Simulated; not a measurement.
# BN: two normal modes frozen in

Aim: map the energy of BN (P6_3mc, No. 186; 4 atoms in the cell) over two coordinates, and find its wells, ridges and stiffness.

Computed with an electronic-structure code (DFT PBE, scalar-relativistic, plane waves, PAW, unless a step's input says otherwise).

3 further runs of the same task are left out: 3 set aside as unsound or not needed.

### 1 Starting point

Symmetry: P6_3mc, No. 186, hexagonal system. The conventional cell has a = 2.555 Å, b = 2.555 Å, c = 4.225 Å, α = 90.00°, β = 90.00°, γ = 120.00°. B (site symmetry 3m) is surrounded by 4 N at 1.57 to 1.58 Å. Around N (site symmetry 3m) lie 4 B at 1.57 to 1.58 Å.

Coordinates:

```cif
data_structure
_symmetry_space_group_name_H-M 'P6_3mc'
_symmetry_Int_Tables_number 186
_cell_length_a 2.5546
_cell_length_b 2.5546
_cell_length_c 4.2245
_cell_angle_alpha 90.000
_cell_angle_beta 90.000
_cell_angle_gamma 120.000
_cell_volume 23.88
loop_
_atom_site_label
_atom_site_type_symbol
_atom_site_symmetry_multiplicity
_atom_site_Wyckoff_symbol
_atom_site_fract_x
_atom_site_fract_y
_atom_site_fract_z
_atom_site_occupancy
B1 B 2 b 0.66667 0.33333 0.99981 1
N1 N 2 b 0.66667 0.33333 0.62519 1
```

It goes back to an entry of the Materials Project, which need not be the stable form.

It is the result of an earlier relaxation at this level (volume 5.97 Å³/atom; gap on the mesh: 5.23 eV).

### 2 Harmonic modes of this cell

Input file input.yaml:

```yaml
crystal:
  lattice:
    - [2.5546214127, 0.0, 0.0]
    - [-1.2773107064, 2.2123670404, 0.0]
    - [0.0, 0.0, 4.22454946]
  atoms:
    - { symbol: B, position: [0.6666666667, 0.3333333333, 0.9998064453] }
    - { symbol: B, position: [0.3333333333, 0.6666666667, 0.4998064453] }
    - { symbol: "N", position: [0.6666666667, 0.3333333333, 0.6251935547] }
    - { symbol: "N", position: [0.3333333333, 0.6666666667, 0.1251935547] }
basis:
  ecutwfc: 520.0
kpoints:
  mp_grid: { grid: [12, 12, 6] }
hamiltonian:
  xc: pbe
scf:
  occupations: { method: gaussian, width: 0.05 }
output:
  eigenvalues: true
phonons:
  method: fd
  supercell: [1, 1, 1]
  amplitude: 0.02
  eigenvectors: true
  dielectric: false
```

On the command line:

```bash
> dft run input.yaml --threads 1 --pin off --max-ram 2048MiB --backend cpu --events-out ev --progress --plain --runs-dir out
```

The program printed, cut to the lines that bear on the results:

```text
Warning: RAYON_NUM_THREADS=1 ignored (pool sized by the plan → 1); use --threads N
[...]
Pseudopotentials: kind: paw
Pseudopotential: B, paw, valence charge 3, recommended cutoff 420 eV (normal), B.paw
Pseudopotential: N, paw, valence charge 5, recommended cutoff 420 eV (normal), N.paw
Functional definition: PBE
[...]
Crystal: 4 atoms, lattice volume = 23.876 Å³
Basis set: ecut = 520 eV, 651 PW (Γ), exchange–correlation on 40×40×64 points (8 copies of the dense FFT grid, shifted against one another)
Bands: 12, of which v1, the nominal top of the filled ones, is band 8 counted from 1 (7 counted from 0)
Symmetry: 12 space group operations
k-points: 76 of 864 (time reversal used)
[...]
SCF iter   1: F=—  HF=-1084.495669 eV  |F-HF|=—  |Δ(HF+E_count)|=         —  Δρ=2.77e-3  dr2=8.49e-4  ethr=1.77e-3  ⟨swp⟩=5.7  Hψ=5004  notcnv=0
[...]
Symmetry: 2 space group operations
[...]
SCF iter   6: F=-1084.490692 eV  HF=-1084.490692 eV  |F-HF|=6.57e-11  |Δ(HF+E_count)|=   1.08e-9  Δρ=8.42e-7  dr2=3.83e-11  ethr=1.00e-12  ⟨swp⟩=2.9  Hψ=11753  notcnv=0
[...]
SCF converged after 6 iterations
Free energy (F): -1084.496140 eV
[...]
E sigma→0 (E₀):  -1084.496140 eV
Fermi energy:    13.778021 eV
[...]
--- Forces (eV/Å), atoms counted from 1 ---
  atom   1  B     -0.00000000    -0.00000000     0.00083992
  atom   2  B      0.00000000     0.00000000     0.00083992
  atom   3  N      0.00000000     0.00000000    -0.00083883
  atom   4  N      0.00000000     0.00000000    -0.00083883
[...]
--- Band table (eV; the first three rows and the last of 76) ---
  k-point 0: bands = ["-9.1210", "-5.0116", "0.3460", "9.0617", "9.0617", "10.9034", "11.1649", "11.1649", "19.5093", "19.5093", "19.7225", "20.5621"]
[...]
--- Phonons: 4 displaced members + reference (amplitude 0.02 Å, Σ member SCF iterations 27) ---
  symmetry images taken by strict's conditions (phonons.symmetry_images: auto; settled by no image being taken that strict refuses)
  ASR residual: 1.553e-2 → 0.000e0 eV/Å²; symmetrization residual: 1.569e-2 eV/Å²
  largest component of a force at the reference: 8.4e-4 eV/Å
  ASR residual per site (eV/Å²): 1.55e-2 1.55e-2 1.52e-2 1.52e-2
  Γ frequencies (cm⁻¹): 0.00 0.00 0.00 471.70 471.70 939.76 939.76 949.98 1006.55 1040.31 1040.31 1110.13
  density of states and harmonic sums: on the 28×28×15 q-mesh, interpolated from the force constants of a 1×1×1 supercell (no non-analytic term)
  largest difference from the sums on the solved wave vectors: F 1.10e-1 eV, S 3.69e-4 and C_V 2.56e-4 eV/K
[...]
```

It took 33 s on 1 thread of Intel Xeon Platinum 8259CL at 2.50GHz (Skylake/Cascade Lake), shared host; peak memory 0.45 GiB.

The modes, lowest first (cm⁻¹, without the LO–TO term): 1: 0, 2: 0, 3: 0, 4: 472, 5: 472, 6: 940, 7: 940, 8: 950, 9: 1007, 10: 1040, 11: 1040, 12: 1110. Three modes near zero are the rigid translations.

### 3 Setting up the map

The energy is mapped over two normal modes frozen in (zone-centre modes of the cell shown).

- amplitude of mode 4 (472 cm⁻¹), largest displacement: 9 values from −0.125 to 0.125 Å
- amplitude of mode 12 (1110 cm⁻¹), largest displacement: 9 values from −0.060 to 0.060 Å

Nothing else is relaxed (the cell and all other modes fixed). Energies count from the relaxed high-symmetry cell. Points are written as (first, second).

Displacement patterns for an amplitude of 1 (Å):

```
atom      x1     y1     z1     x2     y2      z2
  B1   0.934  0.000  0.000  0.000  0.000   1.000
  B2  -0.934  0.000  0.000  0.000  0.000  -1.000
  N3  -1.000  0.000  0.000  0.000  0.000   0.508
  N4   1.000  0.000  0.000  0.000  0.000  -0.508
```

Of the runs on the grid, 8 are shown in the steps below; the others differ only in the two coordinates.

### 4 Grid point (0.000 Å, −0.030 Å)

Input file input.yaml:

```yaml
crystal:
  lattice:
    - [2.5546214127, 0.0, 0.0]
    - [-1.2773107064, 2.2123670404, 0.0]
    - [0.0, 0.0, 4.22454946]
  atoms:
    - { symbol: B, position: [0.6666666667, 0.3333333333, 0.9927050963] }
    - { symbol: B, position: [0.3333333333, 0.6666666667, 0.5069077943] }
    - { symbol: "N", position: [0.6666666667, 0.3333333333, 0.6215883171] }
    - { symbol: "N", position: [0.3333333333, 0.6666666667, 0.1287987923] }
basis:
  ecutwfc: 520.0
kpoints:
  mp_grid: { grid: [12, 12, 6] }
hamiltonian:
  xc: pbe
scf:
  occupations: { method: gaussian, width: 0.05 }
output:
  forces: true
  stress: true
  eigenvalues: true
```

On the command line:

```bash
> dft run input.yaml --threads 1 --pin off --max-ram 2048MiB --backend cpu --events-out ev --progress --plain --runs-dir out
```

The program printed, cut to the lines that bear on the results:

```text
Warning: RAYON_NUM_THREADS=1 ignored (pool sized by the plan → 1); use --threads N
[...]
[... 4 set-up lines as earlier in the session ...]
[...]
Crystal: 4 atoms, lattice volume = 23.876 Å³
Basis set: ecut = 520 eV, 651 PW (Γ), exchange–correlation on 40×40×64 points (8 copies of the dense FFT grid, shifted against one another)
Bands: 12, of which v1, the nominal top of the filled ones, is band 8 counted from 1 (7 counted from 0)
Symmetry: 6 space group operations
Space group: P3m1 (ITA 156), of the structure as read, at distance tolerance 2.9e-5 Å
k-points: 100 of 864 (time reversal used)
[...]
SCF iter   1: F=—  HF=-1084.437006 eV  |F-HF|=—  |Δ(HF+E_count)|=         —  Δρ=2.99e-3  dr2=1.13e-3  ethr=1.77e-3  ⟨swp⟩=5.8  Hψ=6640  notcnv=0
[...]
SCF iter   6: F=-1084.437396 eV  HF=-1084.437396 eV  |F-HF|=2.93e-8  |Δ(HF+E_count)|=   1.02e-6  Δρ=1.37e-5  dr2=1.41e-8  ethr=6.25e-10  ⟨swp⟩=5.0  Hψ=5612  notcnv=0
[...]
SCF converged after 6 iterations
Free energy (F): -1084.437396 eV
[...]
E sigma→0 (E₀):  -1084.437396 eV
Fermi energy:    13.809184 eV
[...]
--- Forces (eV/Å), atoms counted from 1 ---
  atom   1  B     -0.00000000    -0.00000000     1.49467733
  atom   2  B      0.00000000     0.00000000    -1.43782722
  atom   3  N      0.00000000     0.00000000     0.93573830
  atom   4  N      0.00000000    -0.00000000    -0.99258486
[...]
--- Stress (GPa, compression-positive) ---
        0.454948      -0.000000       0.000000
       -0.000000       0.454948       0.000000
        0.000000       0.000000      -0.225481
  P = ⅓ Tr σ = 0.2281 GPa (2.281 kbar)
--- Band table (eV; the first three rows and the last of 100) ---
  k-point 0: bands = ["-9.1467", "-4.9865", "0.3373", "8.9822", "8.9822", "10.9097", "11.2452", "11.2452", "19.4995", "19.4995", "19.7229", "20.5336"]
[...]
```

Run time: 3.3 s. Hardware: 1 thread of Intel Xeon Platinum 8259CL at 2.50GHz (Skylake/Cascade Lake), shared host; peak memory 0.38 GiB.

On the map this point reads 0.059 eV.

### 5 The run at (−0.125 Å, 0.000 Å)

Input file input.yaml:

```yaml
crystal:
  lattice:
    - [2.5546214127, 0.0, 0.0]
    - [-1.2773107064, 2.2123670404, 0.0]
    - [0.0, 0.0, 4.22454946]
  atoms:
    - { symbol: B, position: [0.6209583734, 0.3333333333, 0.9998064453] }
    - { symbol: B, position: [0.3790416266, 0.6666666667, 0.4998064453] }
    - { symbol: "N", position: [0.7155975961, 0.3333333333, 0.6251935547] }
    - { symbol: "N", position: [0.2844024039, 0.6666666667, 0.1251935547] }
basis:
  ecutwfc: 520.0
kpoints:
  mp_grid: { grid: [12, 12, 6] }
hamiltonian:
  xc: pbe
scf:
  occupations: { method: gaussian, width: 0.05 }
output:
  forces: true
  stress: true
  eigenvalues: true
```

On the command line:

```bash
> dft run input.yaml --threads 1 --pin off --max-ram 2048MiB --backend cpu --events-out ev --progress --plain --runs-dir out
```

The program printed, cut to the lines that bear on the results:

```text
[...]
SCF converged after 6 iterations
Free energy (F): -1084.195920 eV
[...]
E sigma→0 (E₀):  -1084.195920 eV
Fermi energy:    13.698413 eV
[...]
--- Forces (eV/Å), atoms counted from 1 ---
  atom   1  B      1.01207857    -0.06599666     0.03029939
  atom   2  B     -1.01207857     0.06599666     0.03029939
  atom   3  N     -1.45666074    -0.08551840    -0.03028444
  atom   4  N      1.45666074     0.08551840    -0.03028444
[...]
--- Stress (GPa, compression-positive) ---
       -3.645068       4.445774       0.000000
        4.445808       0.907013      -0.000000
        0.000000      -0.000000       1.434291
  P = ⅓ Tr σ = -0.4346 GPa (-4.346 kbar)
--- Band table (eV; the first three rows and the last of 296) ---
  k-point 0: bands = ["-9.1044", "-4.9777", "0.4035", "9.0189", "9.3203", "10.8706", "11.1013", "11.2193", "19.1038", "19.6282", "19.6992", "21.0995"]
[...]
```

Wall time 9.4 s (1 thread of Intel Xeon Platinum 8259CL at 2.50GHz (Skylake/Cascade Lake), shared host); peak memory 0.47 GiB.

That is 0.300 eV from the zero.

### 6 The run at (−0.125 Å, −0.030 Å)

Input file input.yaml:

```yaml
crystal:
  lattice:
    - [2.5546214127, 0.0, 0.0]
    - [-1.2773107064, 2.2123670404, 0.0]
    - [0.0, 0.0, 4.22454946]
  atoms:
    - { symbol: B, position: [0.6209583734, 0.3333333333, 0.9927050963] }
    - { symbol: B, position: [0.3790416266, 0.6666666667, 0.5069077943] }
    - { symbol: "N", position: [0.7155975961, 0.3333333333, 0.6215883171] }
    - { symbol: "N", position: [0.2844024039, 0.6666666667, 0.1287987923] }
basis:
  ecutwfc: 520.0
kpoints:
  mp_grid: { grid: [12, 12, 6] }
hamiltonian:
  xc: pbe
scf:
  occupations: { method: gaussian, width: 0.05 }
output:
  forces: true
  stress: true
  eigenvalues: true
```

On the command line:

```bash
> dft run input.yaml --threads 1 --pin off --max-ram 2048MiB --backend cpu --events-out ev --progress --plain --runs-dir out
```

The program printed, cut to the lines that bear on the results:

```text
[...]
SCF converged after 6 iterations
Free energy (F): -1084.138436 eV
[...]
E sigma→0 (E₀):  -1084.138436 eV
Fermi energy:    13.727747 eV
[...]
--- Forces (eV/Å), atoms counted from 1 ---
  atom   1  B      1.03604226    -0.06639275     1.47513427
  atom   2  B     -0.97763613     0.06616851    -1.36076690
  atom   3  N     -1.48120196    -0.08528140     0.91910105
  atom   4  N      1.42279270     0.08550755    -1.03347318
[...]
--- Stress (GPa, compression-positive) ---
       -3.165499       4.446911      -0.757239
        4.446944       1.367462      -0.099273
       -0.757233      -0.099267       1.184396
  P = ⅓ Tr σ = -0.2045 GPa (-2.045 kbar)
--- Band table (eV; the first three rows and the last of 436) ---
  k-point 0: bands = ["-9.1295", "-4.9532", "0.3944", "8.9434", "9.2199", "10.9698", "11.1072", "11.2961", "19.0860", "19.6244", "19.6974", "20.9466"]
[...]
```

Wall time 14 s (1 thread of Intel Xeon Platinum 8259CL at 2.50GHz (Skylake/Cascade Lake), shared host); peak memory 0.51 GiB.

Energy on the map's scale: 0.358 eV.

### 7 The run at (−0.062 Å, −0.030 Å)

Input file input.yaml:

```yaml
crystal:
  lattice:
    - [2.5546214127, 0.0, 0.0]
    - [-1.2773107064, 2.2123670404, 0.0]
    - [0.0, 0.0, 4.22454946]
  atoms:
    - { symbol: B, position: [0.64381252, 0.3333333333, 0.9927050963] }
    - { symbol: B, position: [0.35618748, 0.6666666667, 0.5069077943] }
    - { symbol: "N", position: [0.6911321314, 0.3333333333, 0.6215883171] }
    - { symbol: "N", position: [0.3088678686, 0.6666666667, 0.1287987923] }
basis:
  ecutwfc: 520.0
kpoints:
  mp_grid: { grid: [12, 12, 6] }
hamiltonian:
  xc: pbe
scf:
  occupations: { method: gaussian, width: 0.05 }
output:
  forces: true
  stress: true
  eigenvalues: true
  write_density: true
  write_potential: true
  elf: true
  volumetric_format: npy
```

On the command line:

```bash
> dft run input.yaml --threads 1 --pin off --max-ram 2048MiB --backend cpu --events-out ev --progress --plain --runs-dir out
```

The program printed, cut to the lines that bear on the results:

```text
Warning: RAYON_NUM_THREADS=1 ignored (pool sized by the plan → 1); use --threads N
[...]
[... 4 set-up lines as earlier in the session ...]
[...]
Crystal: 4 atoms, lattice volume = 23.876 Å³
Basis set: ecut = 520 eV, 651 PW (Γ), exchange–correlation on 40×40×64 points (8 copies of the dense FFT grid, shifted against one another)
Bands: 12, of which v1, the nominal top of the filled ones, is band 8 counted from 1 (7 counted from 0)
Symmetry: 1 space group operations
Space group: P1 (ITA 1), of the structure as read, at distance tolerance 2.9e-5 Å
k-points: 436 of 864 (time reversal used)
[...]
SCF iter   1: F=—  HF=-1084.362323 eV  |F-HF|=—  |Δ(HF+E_count)|=         —  Δρ=3.16e-3  dr2=1.28e-3  ethr=1.77e-3  ⟨swp⟩=5.7  Hψ=28555  notcnv=0
[...]
SCF iter   6: F=-1084.362717 eV  HF=-1084.362717 eV  |F-HF|=2.63e-8  |Δ(HF+E_count)|=   9.60e-7  Δρ=1.33e-5  dr2=1.44e-8  ethr=6.25e-10  ⟨swp⟩=9.0  Hψ=38170  notcnv=0
[...]
SCF converged after 6 iterations
Free energy (F): -1084.362717 eV
[...]
E sigma→0 (E₀):  -1084.362717 eV
Fermi energy:    13.810086 eV
[...]
--- Forces (eV/Å), atoms counted from 1 ---
  atom   1  B      0.52509244    -0.01709129     1.48697613
  atom   2  B     -0.49830519     0.01694157    -1.42020594
  atom   3  N     -0.73081759    -0.02047354     0.93413922
  atom   4  N      0.70402874     0.02062363    -1.00090702
[...]
--- Stress (GPa, compression-positive) ---
       -0.447604       2.132252      -0.419104
        2.132272       0.694112      -0.025410
       -0.419100      -0.025399       0.058873
  P = ⅓ Tr σ = 0.1018 GPa (1.018 kbar)
--- Band table (eV; the first three rows and the last of 436) ---
  k-point 0: bands = ["-9.1423", "-4.9780", "0.3518", "8.9377", "9.0775", "10.9597", "11.1322", "11.3004", "19.2764", "19.6315", "19.7079", "20.7043"]
[...]
```

Wall time 21 s (1 thread of Intel Xeon Platinum 8259CL at 2.50GHz (Skylake/Cascade Lake), shared host); peak memory 0.52 GiB.

Density in a lattice plane of the grid's cell (edges 2.55 and 4.22 Å, at 0.333 of the third edge), which holds B and N.

Ten even steps from '0' (0.15 e/Å³) to '9' (3.66 e/Å³):
```
00000111101111
00000011111110
00000001222210
00000011233211
00000012455431
10000124688752
21000135899974
21001236899974
21101135788863
11001123455432
00000011122111
00000000000000
00000000000000
00000000000000
00100000000000
11111000000000
12221111000111
22222111111111
11111111111111
11111111000111
```
Columns run along the first of these edges and rows up along the second, over one cell in 14 and 20 even steps from the bottom left corner. Atoms in the plane (fractional): B at (0.64, 0.99), N at (0.69, 0.62).

ELF in the same plane.

Ten even steps from ' ' (0.01) to '@' (0.91):
```
========++++--..      ..--==
::....::::--------========--
..      ..::==**%%@@@@%%**--
--..    ..--**%%@@@@@@@@%%++
++::..  ::==**%%@@@@@@%%%%##
**==::..--++######**++**##%%
%%++--::==##%%##==::..--##%%
%%**==--++%%%%##++::..--##@@
%%**==--**%%@@%%##++==**%%@@
##++----++##%%%%%%####%%%%%%
++--::::--++**##########****
::::::::::::----====------::
..::----::............    ..
::======--::..            ..
==++++++==--::....    ..::--
**********++==--::..::--==++
##########**++==--::--==**##
%%######%%####++::..::==##%%
%%######%%%%**==..    --##%%
##****######++::      ..++##
```
Columns run along the first of these edges and rows up along the second, over one cell in 14 and 20 even steps from the bottom left corner. Atoms in the plane (fractional): B at (0.64, 0.99), N at (0.69, 0.62).

Both are smooth fields of the valence electrons: close to the nuclei they are not physical.

The highest ELF values outside the cores: 0.92 on the B–N line, 0.8 Å from B.

Energy on the map's scale: 0.133 eV.

### 8 The run at (−0.031 Å, −0.030 Å)

Input file input.yaml:

```yaml
crystal:
  lattice:
    - [2.5546214127, 0.0, 0.0]
    - [-1.2773107064, 2.2123670404, 0.0]
    - [0.0, 0.0, 4.22454946]
  atoms:
    - { symbol: B, position: [0.6552578767, 0.3333333333, 0.9927050963] }
    - { symbol: B, position: [0.3447421233, 0.6666666667, 0.5069077943] }
    - { symbol: "N", position: [0.6788798266, 0.3333333333, 0.6215883171] }
    - { symbol: "N", position: [0.3211201734, 0.6666666667, 0.1287987923] }
basis:
  ecutwfc: 520.0
kpoints:
  mp_grid: { grid: [12, 12, 6] }
hamiltonian:
  xc: pbe
scf:
  occupations: { method: gaussian, width: 0.05 }
output:
  forces: true
  stress: true
  eigenvalues: true
```

On the command line:

```bash
> dft run input.yaml --threads 1 --pin off --max-ram 2048MiB --backend cpu --events-out ev --progress --plain --runs-dir out
```

The program printed, cut to the lines that bear on the results:

```text
Warning: RAYON_NUM_THREADS=1 ignored (pool sized by the plan → 1); use --threads N
[...]
[... 4 set-up lines as earlier in the session ...]
[...]
Crystal: 4 atoms, lattice volume = 23.876 Å³
Basis set: ecut = 520 eV, 651 PW (Γ), exchange–correlation on 40×40×64 points (8 copies of the dense FFT grid, shifted against one another)
Bands: 12, of which v1, the nominal top of the filled ones, is band 8 counted from 1 (7 counted from 0)
[... 2 set-up lines as earlier in the session ...]
k-points: 436 of 864 (time reversal used)
[...]
SCF iter   1: F=—  HF=-1084.418389 eV  |F-HF|=—  |Δ(HF+E_count)|=         —  Δρ=3.02e-3  dr2=1.16e-3  ethr=1.77e-3  ⟨swp⟩=5.7  Hψ=28536  notcnv=0
[...]
SCF iter   6: F=-1084.418793 eV  HF=-1084.418793 eV  |F-HF|=3.01e-8  |Δ(HF+E_count)|=   1.03e-6  Δρ=1.40e-5  dr2=1.47e-8  ethr=6.25e-10  ⟨swp⟩=5.0  Hψ=24466  notcnv=0
[...]
SCF converged after 6 iterations
Free energy (F): -1084.418793 eV
[...]
E sigma→0 (E₀):  -1084.418793 eV
Fermi energy:    13.819981 eV
[...]
--- Forces (eV/Å), atoms counted from 1 ---
  atom   1  B      0.26289956    -0.00429171     1.49257727
  atom   2  B     -0.24985193     0.00424583    -1.43354285
  atom   3  N     -0.36336866    -0.00504510     0.93550368
  atom   4  N      0.35032034     0.00509100    -0.99453431
[...]
--- Stress (GPa, compression-positive) ---
        0.230293       1.052103      -0.214671
        1.052113       0.515266      -0.006363
       -0.214669      -0.006352      -0.159095
  P = ⅓ Tr σ = 0.1955 GPa (1.955 kbar)
--- Band table (eV; the first three rows and the last of 436) ---
  k-point 0: bands = ["-9.1456", "-4.9843", "0.3409", "8.9536", "9.0236", "10.9222", "11.1955", "11.2803", "19.3922", "19.5816", "19.7190", "20.5795"]
[...]
```

Run time: 15 s. Hardware: 1 thread of Intel Xeon Platinum 8259CL at 2.50GHz (Skylake/Cascade Lake), shared host; peak memory 0.54 GiB.

Energy on the map's scale: 0.077 eV.

### 9 Point (−0.031 Å, 0.000 Å)

Input file input.yaml:

```yaml
crystal:
  lattice:
    - [2.5546214127, 0.0, 0.0]
    - [-1.2773107064, 2.2123670404, 0.0]
    - [0.0, 0.0, 4.22454946]
  atoms:
    - { symbol: B, position: [0.6552578767, 0.3333333333, 0.9998064453] }
    - { symbol: B, position: [0.3447421233, 0.6666666667, 0.4998064453] }
    - { symbol: "N", position: [0.6788798266, 0.3333333333, 0.6251935547] }
    - { symbol: "N", position: [0.3211201734, 0.6666666667, 0.1251935547] }
basis:
  ecutwfc: 520.0
kpoints:
  mp_grid: { grid: [12, 12, 6] }
hamiltonian:
  xc: pbe
scf:
  occupations: { method: gaussian, width: 0.05 }
output:
  forces: true
  stress: true
  eigenvalues: true
```

On the command line:

```bash
> dft run input.yaml --threads 1 --pin off --max-ram 2048MiB --backend cpu --events-out ev --progress --plain --runs-dir out
```

The program printed, cut to the lines that bear on the results:

```text
[...]
SCF converged after 6 iterations
Free energy (F): -1084.477455 eV
[...]
E sigma→0 (E₀):  -1084.477455 eV
Fermi energy:    13.789816 eV
[...]
--- Forces (eV/Å), atoms counted from 1 ---
  atom   1  B      0.25776641    -0.00424978     0.00197786
  atom   2  B     -0.25776641     0.00424978     0.00197786
  atom   3  N     -0.35817860    -0.00507911    -0.00197687
  atom   4  N      0.35817860     0.00507911    -0.00197687
[...]
--- Stress (GPa, compression-positive) ---
       -0.235288       1.052480       0.000000
        1.052491       0.050965       0.000000
        0.000000       0.000000       0.072387
  P = ⅓ Tr σ = -0.0373 GPa (-0.373 kbar)
--- Band table (eV; the first three rows and the last of 296) ---
  k-point 0: bands = ["-9.1200", "-5.0094", "0.3497", "9.0309", "9.1061", "10.9160", "11.1124", "11.2020", "19.4035", "19.5919", "19.7166", "20.6104"]
[...]
```

Wall time 11 s (1 thread of Intel Xeon Platinum 8259CL at 2.50GHz (Skylake/Cascade Lake), shared host); peak memory 0.47 GiB.

Energy on the map's scale: 0.019 eV.

(Part 1 of 2 ends here.)
